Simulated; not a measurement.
# BaTiO3: response to strain, part 2 of 2

BaTiO3 is deformed so: zz strain of +1 %. What stress and forces result, by LAPW, PAW and all-electron datasets made for the crystal?

DFT PBEsol; a database cell (COD). «Crystal datasets» are all-electron PAW datasets made for this crystal. Earlier steps stand in the parts before.

### 5 All-electron PAW on datasets made for the crystal

File input.yaml:

```yaml
crystal:
  lattice:
    - [3.9841, 0.0, 0.0]
    - [0.0, 2.83705, 2.874258]
    - [0.0, -2.83705, 2.874258]
  atoms:
    - { symbol: Ba, position: [0.0, 0.0, 0.0] }
    - { symbol: Ti, position: [0.5, 0.5079, 0.5079] }
    - { symbol: O, position: [0.0, 0.4921, 0.4921] }
    - { symbol: O, position: [0.5, 0.50251, 0.99371] }
    - { symbol: O, position: [0.5, 0.99371, 0.50251] }
kpoints:
  mp_grid: { grid: [8, 8, 8] }
scf:
  occupations: { method: fermi_dirac, width: 0.05 }
hamiltonian:
  xc: pbesol
  pseudopotentials: { kind: all_electron, datasets: crystal }
output:
  forces: true
  stress: true
  eigenvalues: true
  efg: { contact_densities: true }
```

On the command line:

```
$ dft run input.yaml --threads 2 --pin off --max-ram 8192MiB --backend cpu --events-out ev --progress --plain --runs-dir out
```

The program printed:

```text
hamiltonian.pseudopotentials.datasets: crystal makes datasets for this crystal and solves the spheres of its atoms anew in each pass: cutoff 560.0 eV, the density's 2240.0 eV; for an error of 0.50 meV an atom under PBE, 2.5 meV for the cell; an energy difference from a run of another recipe may be off by several times the error for the cell, under r2SCAN by more, where some 0.1 meV an atom stays at smaller errors; O in spheres of 0.905 Å, 6 of its electrons in bands; Ti in spheres of 1.053 Å, 12 of its electrons in bands; Ba in spheres of 1.376 Å, 10 of its electrons in bands
Ba: output.efg is read without spin–orbit coupling, which moves field gradients at and beside such atoms by some per cent and up to a factor of two; PAW files take it under magnetization.noncollinear and magnetization.spin_orbit
Engine: dft
Pseudopotentials: kind: all_electron
Pseudopotential: Ba, paw, valence charge 10, recommended cutoff 560 eV (normal), Koelling and Harmon's equation, gaussian nucleus
Pseudopotential: Ti, paw, valence charge 12, recommended cutoff 560 eV (normal), Koelling and Harmon's equation, gaussian nucleus
Pseudopotential: O, paw, valence charge 6, recommended cutoff 560 eV (normal), Koelling and Harmon's equation, gaussian nucleus
Functional definition: PBEsol
  exchange = pbesol_x
  correlation = pbesol_c
Crystal: 5 atoms, lattice volume = 64.976 Å³
Basis set: ecut = 560 eV, 1947 PW (Γ), exchange–correlation on 64×64×64 points (8 copies of the dense FFT grid, shifted against one another)
Bands: 25, of which v1, the nominal top of the filled ones, is band 20 counted from 1 (19 counted from 0)
Symmetry: 4 space group operations
Space group: Amm2 (ITA 38), of the structure as read, at distance tolerance 4.0e-5 Å
k-points: 105 of 512 (time reversal used)
Non-local potential: Ba, projectors of the file, l = 0: 2, l = 1: 2, l = 2: 2, l = 3: 2
Non-local potential: Ti, projectors of the file, l = 0: 2, l = 1: 2, l = 2: 2
Non-local potential: O, projectors of the file, l = 0: 1, l = 1: 2
PAW form: soft (Blöchl's): semilocal exchange-correlation on the pseudo side does not see the compensation charge
PAW one-centre angular grid: Ba, 194 points (default); XC on its mesh's 1851 points in the sphere
PAW one-centre angular grid: Ti, 590 points (default); XC on its mesh's 1863 points in the sphere
PAW one-centre angular grid: O, 110 points (default); XC on its mesh's 1911 points in the sphere
Initial density: superposition of atomic densities (neutral atoms: chi_scale 0, normalization atom)
Initial wavefunctions: pseudopotential atomic-orbital guess
Functional: x = pbesol(κ = 0.804, μ = 0.12345679012345678), c = pbesol(β = 0.046)
iter 1 solved again at ethr=6.14e-2 eV; its pass at ethr=1.00e-1 eV (dr2=2.46e1 eV) is discarded
SCF iter   1: F=—  HF=-250632.470975 eV  |F-HF|=—  |Δ(HF+E_count)|=         —  Δρ=1.87e-1  dr2=2.46e1  ethr=6.14e-2  ⟨swp⟩=2.5  Hψ=13216  notcnv=0
preconditioner: auto → Resta (q_TF=auto, 2.516 Å⁻¹)  ε∞=3.5  [insulator: Δε(μ)=5.854 eV  Ē_g=17.877 eV  σ=0.050 eV  W_gap=1.00  n_scr=18 (ndim 8)  ℏωp=28.4 eV  f_vac=0.000  D(μ)=0.00/eV (n_scr^D=0)  ε∞_Penn≈3.5]
SCF iter   2: F=—  HF=-250627.451552 eV  |F-HF|=—  |Δ(HF+E_count)|=    5.02e0  Δρ=9.99e-2  dr2=4.38e0  ethr=6.14e-2  ⟨swp⟩=4.4  Hψ=7102  notcnv=0  defer=8
SCF iter   3: F=—  HF=-250626.841988 eV  |F-HF|=—  |Δ(HF+E_count)|=   6.10e-1  Δρ=3.10e-2  dr2=6.66e-1  ethr=1.09e-2  ⟨swp⟩=3.2  Hψ=6299  notcnv=0  defer=29
SCF iter   4: F=—  HF=-250626.867035 eV  |F-HF|=—  |Δ(HF+E_count)|=   2.50e-2  Δρ=3.55e-2  dr2=9.78e-1  ethr=1.67e-3  ⟨swp⟩=4.5  Hψ=7209  notcnv=0  defer=11
SCF iter   5: F=—  HF=-250626.761634 eV  |F-HF|=—  |Δ(HF+E_count)|=   1.05e-1  Δρ=1.91e-2  dr2=2.93e-1  ethr=1.67e-3  ⟨swp⟩=2.2  Hψ=5289  notcnv=0  defer=19
iter 6 solved again at ethr=5.02e-6 eV; its pass at ethr=7.32e-4 eV (dr2=2.01e-3 eV) is discarded
SCF iter   6: F=—  HF=-250626.717994 eV  |F-HF|=—  |Δ(HF+E_count)|=   4.36e-2  Δρ=1.65e-3  dr2=1.84e-3  ethr=5.02e-6  ⟨swp⟩=4.1  Hψ=14774  notcnv=0  defer=14
SCF iter   7: F=—  HF=-250626.717863 eV  |F-HF|=—  |Δ(HF+E_count)|=   1.31e-4  Δρ=1.07e-3  dr2=6.05e-4  ethr=4.61e-6  ⟨swp⟩=3.2  Hψ=5673  notcnv=0  defer=20
SCF iter   8: F=—  HF=-250626.717787 eV  |F-HF|=—  |Δ(HF+E_count)|=   7.56e-5  Δρ=4.50e-4  dr2=1.13e-4  ethr=1.51e-6  ⟨swp⟩=3.1  Hψ=5571  notcnv=0  defer=5
SCF iter   9: F=—  HF=-250626.717782 eV  |F-HF|=—  |Δ(HF+E_count)|=   5.30e-6  Δρ=1.31e-4  dr2=1.13e-5  ethr=2.83e-7  ⟨swp⟩=2.2  Hψ=4771  notcnv=0  defer=4
SCF iter  10: F=—  HF=-250626.717791 eV  |F-HF|=—  |Δ(HF+E_count)|=   8.55e-6  Δρ=2.89e-5  dr2=7.19e-7  ethr=2.82e-8  ⟨swp⟩=3.4  Hψ=5591  notcnv=0  defer=3
SCF iter  11: F=-250626.717791 eV  HF=-250626.717791 eV  |F-HF|=1.77e-8  |Δ(HF+E_count)|=   3.15e-8  Δρ=5.73e-6  dr2=2.90e-8  ethr=1.80e-9  ⟨swp⟩=4.0  Hψ=6376  notcnv=0  defer=2
SCF 1 converged in 11 iterations: F = -250626.717792 eV  dr2 = 2.90e-8
  Residual-converged pass: ⟨swp⟩=4.9  Hψ=9148  notcnv=0  max |occ|·‖R‖ = 6.5e-6 eV (tolerance 6.7e-6 eV)  dr2=2.80e-8  dr2_onsite=5.67e-9  max |Δocc| = 1.7e-11
SCF converged after 11 iterations
Free energy (F): -250626.717792 eV
Harris-Foulkes:  -250626.717792 eV  (|F-HF|=1.77e-8)
Internal energy: -250626.717792 eV  (E = F + TS)
E sigma→0 (E₀):  -250626.717792 eV
Past the cutoff: the bands carry plane waves up to 1.75 times it, of which those up to 1.5 times it add -0.000091 eV an atom, each by itself; the spheres take 0.000065 eV an atom off the energy for waves past 1.75 times it
By the cutoff:   a pressure is off by up to 0.005 GPa (1.2 times the spheres' own share and the shells' term, over an atom's volume, and 0.004 GPa: a bound that held against runs at twice the plane waves)
Past the cutoffs: a stress includes 0.0009 GPa for waves and charges beyond them, in addition to the slope of what the spheres take
In the spheres:  the bands' charges fall short by 2.5e-6 e at most (sound up to 1e-3)
Fermi energy:    12.825287 eV
--- Per-component energies (eV) ---
  The terms above E_closure are by the made datasets' own strengths, without shells solved beside the bands.
--- Forces (eV/Å), atoms counted from 1 ---
  atom   1  Ba     0.00000000     0.00000000     0.09148994
  atom   2  Ti     0.00000000     0.00000000     0.28125114
  atom   3  O      0.00000000     0.00000000     0.08707849
  atom   4  O      0.00000000     0.06014383    -0.22989048
  atom   5  O      0.00000000    -0.06014383    -0.22989048
  max |Σ_I F_I| component: 3.86e-5 eV/Å
--- Stress (GPa, compression-positive) ---
       -4.641678       0.000000       0.000000
        0.000000      -4.962013       0.000000
        0.000000       0.000000      -7.939197
  P = ⅓ Tr σ = -5.8476 GPa (-58.476 kbar)
--- PAW observables at the nuclei: V_zz in 10²¹ V/m², potentials from the cell's mean, atoms counted from 1 ---
  atom   1  Ba V_zz =    -0.667760   η = 0.8011   by run symmetry: allowed
            electrostatic potential = -9625.335211 V   contact ρ = 2062250.451080 e/Å³
  atom   2  Ti V_zz =    -1.036558   η = 0.4008   by run symmetry: allowed
            electrostatic potential = -2528.006571 V   contact ρ = 56691.382400 e/Å³
  atom   3  O  V_zz =    +2.171509   η = 0.0599   by run symmetry: allowed
            electrostatic potential = -626.457809 V   contact ρ = 2144.432983 e/Å³
  atom   4  O  V_zz =    +2.446435   η = 0.1158   by run symmetry: allowed
            electrostatic potential = -626.474645 V   contact ρ = 2144.462013 e/Å³
  atom   5  O  V_zz =    +2.446435   η = 0.1158   by run symmetry: allowed
            electrostatic potential = -626.474645 V   contact ρ = 2144.462013 e/Å³
--- Band table (eV; the first three rows and the last of 105) ---
  k-point 0: bands = ["-44.4000", "-20.7392", "-20.7331", "-20.7294", "-12.7260", "-4.8400", "-4.1663", "-4.1313", "2.0507", "2.0876", "2.1127", "9.5688", "9.6250", "9.6379", "10.7146", "10.7890", "10.7993", "11.6894", "11.6972", "11.7813", "13.6739", "13.7059"]
  k-point 1: bands = ["-44.3998", "-20.7438", "-20.7329", "-20.7316", "-12.7099", "-4.8510", "-4.1586", "-4.1217", "2.0869", "2.1357", "2.1378", "9.3528", "9.5623", "9.5859", "10.5404", "10.6247", "10.6909", "11.3496", "11.5905", "11.6475", "13.7460", "13.9970"]
  k-point 2: bands = ["-44.3995", "-20.7592", "-20.7325", "-20.7322", "-12.6705", "-4.9173", "-4.1442", "-4.0458", "2.1478", "2.1925", "2.2848", "8.7766", "9.4110", "9.4567", "10.2386", "10.3355", "10.4362", "10.6799", "11.3953", "11.4413", "13.7976", "14.6078"]
  k-point 104: bands = ["-44.3971", "-20.7839", "-20.7805", "-20.7721", "-12.4699", "-3.9379", "-3.9356", "-3.9028", "1.3344", "1.3804", "1.3963", "7.4279", "8.0992", "8.1785", "9.4750", "9.5342", "9.6083", "11.8647", "11.8969", "11.9174", "16.0383", "16.0804"]
```

Wall time 31 s (2 threads of Intel Xeon 6975P-C (Granite Rapids), shared host); peak memory 1.9 GiB.

In short: pressure -5.85 GPa; gap on the k mesh 1.76 eV; largest force 0.281 eV/Å; Vzz Ba1 -0.67 (η = 0.80), Ti2 -1.04 (η = 0.40), O3 2.17 (η = 0.06), O4 2.45 (η = 0.12) (10²¹ V/m²).

### 6 Stress and forces compared

Stress (GPa, compression positive):

| method | xx | yy | zz | yz | xz | xy |
| --- | --- | --- | --- | --- | --- | --- |
| LAPW | -4.64 | -4.96 | -7.94 | 0.00 | 0.00 | 0.00 |
| PAW | -4.65 | -4.97 | -7.95 | 0.00 | 0.00 | 0.00 |
| crystal datasets | -4.64 | -4.96 | -7.94 | 0.00 | 0.00 | 0.00 |

Forces (eV/Å):

| atom | LAPW x | LAPW y | LAPW z | PAW x | PAW y | PAW z | crystal datasets x | crystal datasets y | crystal datasets z |
| --- | --- | --- | --- | --- | --- | --- | --- | --- | --- |
| Ba1 | 0.000 | 0.000 | 0.092 | 0.000 | 0.000 | 0.092 | 0.000 | 0.000 | 0.091 |
| Ti2 | 0.000 | 0.000 | 0.281 | 0.000 | 0.000 | 0.278 | 0.000 | 0.000 | 0.281 |
| O3 | 0.000 | 0.000 | 0.087 | 0.000 | 0.000 | 0.087 | 0.000 | 0.000 | 0.087 |
| O4 | 0.000 | 0.060 | -0.230 | 0.000 | 0.059 | -0.228 | 0.000 | 0.060 | -0.230 |
| O5 | 0.000 | -0.060 | -0.230 | 0.000 | -0.059 | -0.228 | 0.000 | -0.060 | -0.230 |

| method | pressure (GPa) | gap on the k mesh (eV) | largest force (eV/Å) | Vzz Ba1 (10²¹ V/m²) | Vzz Ti2 (10²¹ V/m²) | Vzz O3 (10²¹ V/m²) | SCF cycles, all passes |
| --- | --- | --- | --- | --- | --- | --- | --- |
| LAPW | -5.85 | 1.76 | 0.281 | – | – | – | 13 |
| PAW | -5.86 | 1.76 | 0.278 | -0.67 | -1.06 | 2.26 | 6 |
| crystal datasets | -5.85 | 1.76 | 0.281 | -0.67 | -1.04 | 2.17 | 11 |

### 7 Summary of results

This closing draws on all 2 parts.

```
                                 quantity                                              value
                                 pressure  LAPW -5.85, PAW -5.86, crystal datasets -5.85 GPa
largest shear or deviatoric stress (LAPW)                                           2.09 GPa
```

What this shows: The largest part of the stress beyond the pressure is 2.09 GPa in size, in the zz component; the atoms are carried along and not relaxed. No run of the undeformed cell stands beside it, so the pressure holds what the given cell had before the change. PAW: stress within 0.01 GPa of LAPW, forces within 4 meV/Å. Crystal datasets: stress within 0.01 GPa of LAPW, forces within 1 meV/Å. Spin-orbit coupling is left out, though the cell holds Ba; in elements this heavy it can shift bands and gaps by tenths of an eV.
